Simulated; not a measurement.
# La2O3: P on a La site

Aim: put P on a La site into a supercell of La2O3 (P-3m1 host), relax it, and see where its spin, its levels and any extra charge sit.

Computed with an electronic-structure code (DFT PBE, scalar-relativistic, plane waves, PAW, unless a step's input says otherwise).

## (1) Starting point

It takes space group P-3m1 (No. 164, trigonal). The conventional cell has a = 3.931 Å, b = 3.931 Å, c = 6.112 Å, α = 90.00°, β = 90.00°, γ = 120.00°. Around La (site symmetry 3m) lie 7 O at 2.36 to 2.72 Å. O (site symmetry 3m) has 4 La at 2.36 to 2.44 Å in its first shell of neighbours. Around O (site symmetry -3m) lie 6 La at 2.72 Å.

Structure file:

```xyz
60
Lattice="-5.8962 3.4042 6.1120 5.8962 -3.4042 6.1120 5.8962 10.2125 -6.1120" Properties=species:S:1:pos:R:3 pbc="T T T"
La    1.9654    1.1347    4.6070
La   -3.9308    4.5389    4.6070
La    0.0000    4.5389    4.6070
La    5.8962    1.1347    4.6070
La    3.9308    4.5389   -1.5050
La    3.9308    4.5389    4.6070
La    1.9654    7.9430   -1.5050
La    1.9654    7.9430    4.6070
La    5.8962    7.9430    4.6070
La    5.8962    7.9430   -1.5050
La    3.9308   -2.2694    4.6070
La   -1.9654    1.1347    4.6070
La    0.0000    2.2694    1.5050
La    0.0000    2.2694    7.6169
La    3.9308    2.2694    7.6169
La    3.9308    2.2694    1.5050
La    1.9654    5.6736    7.6169
La    1.9654    5.6736    1.5050
La    5.8962    5.6736    1.5050
La    0.0000    9.0777    1.5050
La    3.9308    9.0777    1.5050
La    9.8269    5.6736    1.5050
La   -3.9308    2.2694    7.6169
La    1.9654   -1.1347    7.6169
O     1.9654    1.1347    2.1643
O     1.9654    1.1347    8.2762
O     0.0000    4.5389    2.1643
O     5.8962    1.1347    2.1643
O    -1.9654    7.9430    2.1643
O     3.9308    4.5389    2.1643
O     7.8616    4.5389    2.1643
O     1.9654    7.9430    2.1643
O     5.8962    7.9430    2.1643
O     5.8962    7.9430   -3.9476
O    -1.9654    1.1347    8.2763
O    -1.9654    1.1347    2.1643
O     0.0000    2.2694    3.9477
O     0.0000    2.2694   10.0596
O    -1.9654    5.6736    3.9477
O     3.9308    2.2694    3.9477
O     7.8616    2.2694    3.9477
O     1.9654    5.6736    3.9477
O     5.8962    5.6736    3.9477
O     0.0000    9.0777    3.9477
O     3.9308    9.0777    3.9477
O     3.9308    9.0777   -2.1643
O     1.9654   -1.1347    3.9477
O     1.9654   -1.1347   10.0596
O     0.0000    0.0000    0.0000
O     0.0000    0.0000    6.1120
O     3.9308    0.0000    6.1119
O    -1.9654    3.4042    6.1119
O     1.9654    3.4041    6.1120
O     1.9654    3.4041    0.0000
O     5.8962    3.4042    0.0000
O     0.0000    6.8083    0.0000
O     3.9308    6.8083    0.0000
O     3.9308    6.8083    6.1119
O     1.9654   10.2125    0.0000
O     7.8616    6.8083    0.0000
```

The runs take a perfect supercell of 60 atoms; the defect goes to fractional position (0.377, 0.543, 0.167).

## (2) The perfect supercell

Contents of input.yaml:

```yaml
crystal:
  lattice:
    - [-5.896167, 3.404153, 6.111954]
    - [5.896167, -3.404153, 6.111954]
    - [5.896167, 10.21246, -6.111953]
  atoms:
    - { symbol: La, position: [0.376882, 0.543548, 0.166667] }
    - { symbol: La, position: [0.876882, 0.043548, 0.166667] }
    - { symbol: La, position: [0.710216, 0.376882, 0.333333] }
    - { symbol: La, position: [0.210216, 0.876882, 0.333333] }
    - { symbol: La, position: [0.043549, 0.210215, 0.5] }
    - { symbol: La, position: [0.543549, 0.710215, 0.5] }
    - { symbol: La, position: [0.376882, 0.043548, 0.666667] }
    - { symbol: La, position: [0.876882, 0.543548, 0.666667] }
    - { symbol: La, position: [0.710216, 0.876882, 0.833333] }
    - { symbol: La, position: [0.210216, 0.376882, 0.833333] }
    - { symbol: La, position: [0.043549, 0.710215, 0.0] }
    - { symbol: La, position: [0.543549, 0.210215, 0.0] }
    - { symbol: La, position: [0.289784, 0.123118, 0.166667] }
    - { symbol: La, position: [0.789784, 0.623118, 0.166667] }
    - { symbol: La, position: [0.623118, 0.956452, 0.333333] }
    - { symbol: La, position: [0.123118, 0.456452, 0.333333] }
    - { symbol: La, position: [0.956451, 0.789785, 0.5] }
    - { symbol: La, position: [0.456451, 0.289785, 0.5] }
    - { symbol: La, position: [0.289784, 0.623118, 0.666667] }
    - { symbol: La, position: [0.789784, 0.123118, 0.666667] }
    - { symbol: La, position: [0.623118, 0.456452, 0.833333] }
    - { symbol: La, position: [0.123118, 0.956452, 0.833333] }
    - { symbol: La, position: [0.956451, 0.289785, 0.0] }
    - { symbol: La, position: [0.456451, 0.789785, 0.0] }
    - { symbol: O, position: [0.177054, 0.343721, 0.166667] }
    - { symbol: O, position: [0.677054, 0.843721, 0.166667] }
    - { symbol: O, position: [0.510388, 0.177055, 0.333333] }
    - { symbol: O, position: [0.010388, 0.677055, 0.333333] }
    - { symbol: O, position: [0.843721, 0.010388, 0.5] }
    - { symbol: O, position: [0.343721, 0.510388, 0.5] }
    - { symbol: O, position: [0.177054, 0.843721, 0.666667] }
    - { symbol: O, position: [0.677054, 0.343721, 0.666667] }
    - { symbol: O, position: [0.510388, 0.677055, 0.833333] }
    - { symbol: O, position: [0.010388, 0.177055, 0.833333] }
    - { symbol: O, position: [0.843721, 0.510388, 0.0] }
    - { symbol: O, position: [0.343721, 0.010388, 0.0] }
    - { symbol: O, position: [0.489612, 0.322945, 0.166667] }
    - { symbol: O, position: [0.989612, 0.822945, 0.166667] }
    - { symbol: O, position: [0.822946, 0.156279, 0.333333] }
    - { symbol: O, position: [0.322946, 0.656279, 0.333333] }
    - { symbol: O, position: [0.156279, 0.989612, 0.5] }
    - { symbol: O, position: [0.656279, 0.489612, 0.5] }
    - { symbol: O, position: [0.489612, 0.822945, 0.666667] }
    - { symbol: O, position: [0.989612, 0.322945, 0.666667] }
    - { symbol: O, position: [0.822946, 0.656279, 0.833333] }
    - { symbol: O, position: [0.322946, 0.156279, 0.833333] }
    - { symbol: O, position: [0.156279, 0.489612, 0.0] }
    - { symbol: O, position: [0.656279, 0.989612, 0.0] }
    - { symbol: O, position: [0.0, 0.0, 0.0] }
    - { symbol: O, position: [0.5, 0.5, 0.0] }
    - { symbol: O, position: [0.333333, 0.833333, 0.166667] }
    - { symbol: O, position: [0.833333, 0.333333, 0.166667] }
    - { symbol: O, position: [0.666667, 0.666667, 0.333333] }
    - { symbol: O, position: [0.166667, 0.166667, 0.333333] }
    - { symbol: O, position: [0.0, 0.5, 0.5] }
    - { symbol: O, position: [0.5, 0.0, 0.5] }
    - { symbol: O, position: [0.333333, 0.333333, 0.666667] }
    - { symbol: O, position: [0.833333, 0.833333, 0.666667] }
    - { symbol: O, position: [0.666667, 0.166667, 0.833333] }
    - { symbol: O, position: [0.166667, 0.666667, 0.833333] }
basis:
  ecutwfc: 420
  fft_grid_basis: typed
kpoints:
  mp_grid: { grid: [2, 2, 2] }
hamiltonian:
  xc: pbe
  pseudopotentials: { kind: paw }
scf:
  occupations: { method: gaussian, width: 0.05 }
output:
  forces: true
  stress: false
  eigenvalues: true
  bader: false
  write_density: true
  volumetric_format: npy
```

Started as:

```sh
dft run input.yaml --threads 8 --pin off --max-ram 16384MiB --backend cpu --events-out ev --progress --plain --runs-dir out
```

What it wrote (excerpt; [...] marks lines left out):

```text
Warning: the atoms were moved onto the symmetric positions of the space group found under crystal.symmetry.tolerance 1.0e-5 (fractional; no operation is sought that the atoms, as they stand in a round, miss by more than twice it, and no atom is moved by as much as it), and the run uses [...]
Warning: RAYON_NUM_THREADS=8 ignored (pool sized by the plan → 8); use --threads N
[...]
Pseudopotentials: kind: paw
Pseudopotential: La, paw, valence charge 11, recommended cutoff 420 eV (normal), La.paw
Pseudopotential: O, paw, valence charge 6, recommended cutoff 420 eV (normal), O.paw
Functional definition: PBE
[...]
Crystal: 60 atoms, lattice volume = 981.407 Å³
Basis set: ecut = 420 eV, 19233 PW (Γ), exchange–correlation on 128×128×180 points (8 copies of the dense FFT grid, shifted against one another)
[...]
SCF iter   1: F=—  HF=-170544.702947 eV  |F-HF|=—  |Δ(HF+E_count)|=         —  Δρ=2.32e-3  dr2=5.45e-2  ethr=1.77e-3  ⟨swp⟩=6.8  Hψ=8149  notcnv=0
[...]
SCF iter   8: F=-170544.721494 eV  HF=-170544.721493 eV  |F-HF|=4.40e-8  |Δ(HF+E_count)|=   4.08e-7  Δρ=1.28e-6  dr2=2.43e-8  ethr=2.08e-11  ⟨swp⟩=12.3  Hψ=7768  notcnv=0
[...]
SCF converged after 8 iterations
Free energy (F): -170544.721494 eV
[...]
E sigma→0 (E₀):  -170544.721494 eV
Fermi energy:    11.633116 eV
[...]
--- Forces (eV/Å), atoms counted from 1 ---
  atom   1  La     0.00008435    -0.00004870     0.01625513
  atom   2  La     0.00008435    -0.00004870     0.01625513
  atom   3  La     0.00008435    -0.00004870     0.01625513
  atom   4  La     0.00008435    -0.00004870     0.01625513
  atom   5  La     0.00008435    -0.00004870     0.01625513
  atom   6  La     0.00008435    -0.00004870     0.01625513
  atom   7  La     0.00008435    -0.00004870     0.01625513
  atom   8  La     0.00008435    -0.00004870     0.01625513
[...]
--- Band table (eV; the first three rows and the last of 6) ---
[...]
```

It took 24 s on 8 threads of Arm Neoverse V1, shared host; peak memory 8.8 GiB.

## (3) Relaxing the defect cell

Atoms within 3.2 Å of the site are nudged at random by about 0.03 Å, and the nearest get small starting moments, so that symmetry and spin can break.

input.yaml: that of step 2 with these lines changed.

```diff
@@ -6,3 +6,3 @@
   atoms:
-    - { symbol: La, position: [0.376882, 0.543548, 0.166667] }
+    - { symbol: P, position: [0.3758070818, 0.5390360263, 0.167046493], spin: 0.5 }
     - { symbol: La, position: [0.876882, 0.043548, 0.166667] }
@@ -30,3 +30,3 @@
     - { symbol: La, position: [0.456451, 0.789785, 0.0] }
-    - { symbol: O, position: [0.177054, 0.343721, 0.166667] }
+    - { symbol: O, position: [0.1753903958, 0.3500011554, 0.1671349287], spin: 0.5 }
     - { symbol: O, position: [0.677054, 0.843721, 0.166667] }
@@ -42,6 +42,6 @@
     - { symbol: O, position: [0.343721, 0.010388, 0.0] }
-    - { symbol: O, position: [0.489612, 0.322945, 0.166667] }
+    - { symbol: O, position: [0.4831642154, 0.3262068045, 0.1678604223], spin: 0.5 }
     - { symbol: O, position: [0.989612, 0.822945, 0.166667] }
     - { symbol: O, position: [0.822946, 0.156279, 0.333333] }
-    - { symbol: O, position: [0.322946, 0.656279, 0.333333] }
+    - { symbol: O, position: [0.3239903222, 0.657427635, 0.3334880625], spin: 0.5 }
     - { symbol: O, position: [0.156279, 0.989612, 0.5] }
@@ -52,9 +52,9 @@
     - { symbol: O, position: [0.322946, 0.156279, 0.833333] }
-    - { symbol: O, position: [0.156279, 0.489612, 0.0] }
+    - { symbol: O, position: [0.1555338681, 0.4896746372, -0.0027567727], spin: 0.5 }
     - { symbol: O, position: [0.656279, 0.989612, 0.0] }
     - { symbol: O, position: [0.0, 0.0, 0.0] }
-    - { symbol: O, position: [0.5, 0.5, 0.0] }
-    - { symbol: O, position: [0.333333, 0.833333, 0.166667] }
+    - { symbol: O, position: [0.5025605862, 0.5069420404, -0.0001573834] }
+    - { symbol: O, position: [0.3371158513, 0.8371390987, 0.1715477438] }
     - { symbol: O, position: [0.833333, 0.333333, 0.166667] }
-    - { symbol: O, position: [0.666667, 0.666667, 0.333333] }
+    - { symbol: O, position: [0.6649721566, 0.6673267761, 0.3338187658] }
     - { symbol: O, position: [0.166667, 0.166667, 0.333333] }
@@ -66,2 +66,4 @@
     - { symbol: O, position: [0.166667, 0.666667, 0.833333] }
+magnetization:
+  spin_polarized: true
 basis:
@@ -79,5 +81,10 @@
   stress: false
-  eigenvalues: true
+  eigenvalues: false
   bader: false
-  write_density: true
+  write_density: false
   volumetric_format: npy
+  populations: true
+relax:
+  adjacent_minimum: "off"
+  max_steps: 30
+  f_tol: 0.05
```

Started as:

```sh
dft run input.yaml --threads 8 --pin off --max-ram 16384MiB --backend cpu --events-out ev --progress --plain --runs-dir out
```

What it wrote:

```text
settings of this run that can trade accuracy for cost: output.eigenvalues: false. Do not mix this run's numbers with those of runs without the same settings; the input reference describes each key
Warning: RAYON_NUM_THREADS=8 ignored (pool sized by the plan → 8); use --threads N
La: projections on atomic orbitals take those of the free atom [Kr 4d10] 4f0 5s2 5p6 5d1 6s2, of charge +0.00 (hamiltonian.pseudopotentials.projection_atoms); the dataset's partial waves leave at most 1.9e-5 of an orbital's norm unspanned inside its sphere
Engine: dft, aarch64-unknown-linux-gnu
[... 1 set-up line as earlier in the session ...]
Pseudopotential: P, paw, valence charge 5, recommended cutoff 420 eV (normal), P.paw
[... 3 set-up lines as earlier in the session ...]
  parameter kappa = 0.804
  parameter beta = 0.06672455060314922
  exchange = pbe_x(kappa = kappa, mu = beta*pi^2/3)
  correlation = pbe_c(beta = beta)
Crystal: 60 atoms, lattice volume = 981.407 Å³
Basis set: ecut = 420 eV, 19233 PW (Γ), exchange–correlation on 128×128×180 points (8 copies of the dense FFT grid, shifted against one another)
Bands: 299, of which v1, the nominal top of the filled ones, is band 237 counted from 1 (236 counted from 0)
Symmetry: 1 space group operations
Space group: P1 (ITA 1), of the structure as read, at distance tolerance 9.9e-5 Å
Magnetic group: BNS 1.1 (UNI 1), of the structure as read, at distance tolerance 9.9e-5 Å
k-points: 8
Non-local potential: P, projectors of the file, l = 0: 2, l = 1: 2, l = 2: 2
Non-local potential: La, projectors of the file, l = 0: 3, l = 1: 2, l = 2: 2, l = 3: 3
Non-local potential: O, projectors of the file, l = 0: 2, l = 1: 2, l = 2: 1
PAW form: soft (Blöchl's): semilocal exchange-correlation on the pseudo side does not see the compensation charge
PAW one-centre angular grid: P, 110 points (default); XC on 64 Gauss nodes
PAW one-centre angular grid: La, 590 points (default); XC on 64 Gauss nodes
PAW one-centre angular grid: O, 110 points (default); XC on 64 Gauss nodes
Initial density: superposition of atomic densities (chi_scale 0.1, normalization cell, long waves kept (reshape's long-wave potential 0.46 eV rms))
Starting moments: Σ|m| = 2.5 μB on 5 of 60 sites
Initial wavefunctions: pseudopotential atomic-orbital guess
Functional: x = pbe(κ = 0.804, μ = 0.2195149727645171), c = pbe(β = 0.06672455060314922)
SCF iter   1: F=—  HF=-165053.020094 eV  |F-HF|=—  |Δ(HF+E_count)|=         —  Δρ=3.91e-2 (↑3.91e-2 ↓3.38e-2)  dr2=1.12e2  dr2_m=3.90e-1  M=0.030 μB ∫|m|=1.247 μB  β_m=0.30  ethr=3.10e-3  ⟨swp⟩=4.2  Hψ=19379  notcnv=0
Mixer restart at iter 1: flushing history
preconditioner: auto → Resta (q_TF=auto, 2.417 Å⁻¹)  ε∞=5.8  [insulator: Δε(μ)=0.104 eV  Ē_g=11.153 eV  σ=0.050 eV  W_gap=0.86  n_scr=236 (ndim 8)  ℏωp=24.5 eV  f_vac=0.000  D(μ)=3.00/eV (n_scr^D=10)  ε∞_Penn≈5.8]
spin=Collinear: Resta preconditioning applied to the charge; magnetization (m = ρ↑ − ρ↓) channel mixes plain (no charge-response kernel on spin).
SCF iter   2: F=—  HF=-165036.894251 eV  |F-HF|=—  |Δ(HF+E_count)|=    1.61e1  Δρ=1.76e-2 (↑1.76e-2 ↓1.74e-2)  dr2=3.10e1  dr2_m=3.25e-1  M=0.000 μB ∫|m|=0.655 μB  β_m=0.39  ethr=3.10e-3  ⟨swp⟩=5.1  Hψ=10269  notcnv=0  defer=726
SCF iter   3: F=—  HF=-165040.583040 eV  |F-HF|=—  |Δ(HF+E_count)|=    3.69e0  Δρ=1.13e-2 (↑1.13e-2 ↓1.04e-2)  dr2=8.24e0  dr2_m=1.34e-1  M=0.000 μB ∫|m|=0.361 μB  β_m=0.47  ethr=3.10e-3  ⟨swp⟩=11.8  Hψ=12606  notcnv=0  defer=917
SCF iter   4: F=—  HF=-165040.533223 eV  |F-HF|=—  |Δ(HF+E_count)|=   4.98e-2  Δρ=4.63e-3 (↑4.63e-3 ↓4.10e-3)  dr2=9.62e-1  dr2_m=9.57e-3  M=0.000 μB ∫|m|=0.137 μB  β_m=0.58  ethr=1.74e-3  ⟨swp⟩=10.4  Hψ=15994  notcnv=0  defer=900
[... 145 lines left out ...]
    - { symbol: O, position: [0.34509580052713806, 0.025898303499637287, 0.005738383582163539] }
    - { symbol: O, position: [0.4655903422661596, 0.37809757410898087, 0.1909930923145399] }
    - { symbol: O, position: [0.9800583912839452, 0.8246483537199755, 0.17506018298638454] }
    - { symbol: O, position: [0.8204767493483318, 0.15382232293884474, 0.33516244042888843] }
    - { symbol: O, position: [0.3575679900824913, 0.6166119428626693, 0.3106145172605156] }
    - { symbol: O, position: [0.16921859820111018, 0.9956294147028741, 0.4949639040688022] }
    - { symbol: O, position: [0.6591065504012046, 0.48314906012602993, 0.5058032846598723] }
    - { symbol: O, position: [0.5030789159044322, 0.8274992925474516, 0.6675422391361965] }
    - { symbol: O, position: [0.9917099931913615, 0.3212338152766573, 0.6660397704923897] }
    - { symbol: O, position: [0.826642909656044, 0.6646095609007452, 0.835829586588746] }
    - { symbol: O, position: [0.32014507273840415, 0.1471492578066389, 0.8290641185129493] }
    - { symbol: O, position: [0.1125499921998736, 0.4790717839259857, -0.03169372476064332] }
    - { symbol: O, position: [0.6461427203199581, 0.9931017528846802, 0.0013471070952727482] }
    - { symbol: O, position: [-0.004132012297599677, 0.015690647298837436, 0.014967800995155739] }
    - { symbol: O, position: [0.49615094799681575, 0.4751086044079364, -0.028867504301716133] }
    - { symbol: O, position: [0.30595219023233766, 0.8663752769191136, 0.16590781812300667] }
    - { symbol: O, position: [0.8185925345013174, 0.33713130805370856, 0.17446213968778823] }
    - { symbol: O, position: [0.7159802393438432, 0.6714743166940444, 0.35667994977851625] }
    - { symbol: O, position: [0.1634452723245967, 0.1777289842727928, 0.3254102351380663] }
    - { symbol: O, position: [0.003030655289742475, 0.49465690229558446, 0.4943573233611953] }
    - { symbol: O, position: [0.5020381380154687, -0.019833083333159262, 0.48908961057601014] }
    - { symbol: O, position: [0.33708746816729607, 0.33922779834494454, 0.6638099374324297] }
    - { symbol: O, position: [0.8397973608515676, 0.8205980001454546, 0.657315507085748] }
    - { symbol: O, position: [0.6634001674038255, 0.17118431500326015, 0.8414511009591621] }
    - { symbol: O, position: [0.17471450441128974, 0.6776431304456628, 0.8302692047635849] }
--- Löwdin populations: 60 sites ---
  site symbol       q [e]    m [muB]
     0      P      3.7289    -0.0000
     1     La     10.1258     0.0000
     2     La     10.1056     0.0000
     3     La     10.0811     0.0000
     4     La     10.1186     0.0000
     5     La     10.0979     0.0000
     6     La     10.1021     0.0000
     7     La     10.0908     0.0000
     8     La     10.1109    -0.0000
     9     La     10.1144    -0.0000
    10     La     10.1217    -0.0000
    11     La     10.0694    -0.0000
    12     La     10.1355     0.0000
    13     La     10.0663    -0.0000
    14     La     10.0779    -0.0000
    15     La     10.1142     0.0000
    16     La     10.1336     0.0000
    17     La     10.1031     0.0000
    18     La     10.1079     0.0000
    19     La     10.1174    -0.0000
    20     La     10.1243    -0.0000
    21     La     10.1123    -0.0000
    22     La     10.1188     0.0000
    23     La     10.0421    -0.0000
    24      O      6.6308     0.0000
    25      O      6.5146    -0.0000
    26      O      6.5267    -0.0000
    27      O      6.5079    -0.0000
    28      O      6.5012     0.0000
    29      O      6.5169     0.0000
    30      O      6.5017     0.0000
    31      O      6.5268     0.0000
    32      O      6.5020     0.0000
    33      O      6.5101     0.0000
    34      O      6.5045    -0.0000
    35      O      6.5266    -0.0000
    36      O      6.6677    -0.0000
    37      O      6.5083    -0.0000
    38      O      6.5127    -0.0000
    39      O      6.6660    -0.0000
    40      O      6.5314     0.0000
    41      O      6.4874     0.0000
    42      O      6.5181     0.0000
    43      O      6.5119    -0.0000
    44      O      6.5234    -0.0000
    45      O      6.4953     0.0000
    46      O      6.4771     0.0000
    47      O      6.5141    -0.0000
    48      O      6.6780     0.0000
    49      O      6.6335     0.0000
    50      O      6.6247    -0.0000
    51      O      6.6853    -0.0000
    52      O      6.6327    -0.0000
    53      O      6.6588    -0.0000
    54      O      6.6660    -0.0000
    55      O      6.6754     0.0000
    56      O      6.6769    -0.0000
    57      O      6.6680     0.0000
    58      O      6.6609     0.0000
    59      O      6.6645    -0.0000
  spilling = 0.002683 (of n_electrons = 474.000000)
settings of this run that can trade accuracy for cost: output.eigenvalues: false. Do not mix this run's numbers with those of runs without the same settings; the input reference describes each key
```

Run time: 16 min. Hardware: 8 threads of Arm Neoverse V1, shared host; peak memory 12 GiB.

| step | energy from step 1 (eV) | largest force component (eV/Å) |
| --- | --- | --- |
| 1 | 0.000 | 1.862 |
| 2 | -1.129 | 2.916 |
| 3 | -2.242 | 2.167 |
| 4 | -2.984 | 1.305 |
| 5 | -3.455 | 1.036 |
| 6 | -3.829 | 0.597 |
| 7 | -4.060 | 1.140 |
| 8 | -4.196 | 0.371 |
| 9 | -4.187 | 0.322 |
| 10 | -4.218 | 0.073 |
| 11 | -4.221 | 0.022 |

[end of part 1 of 3]
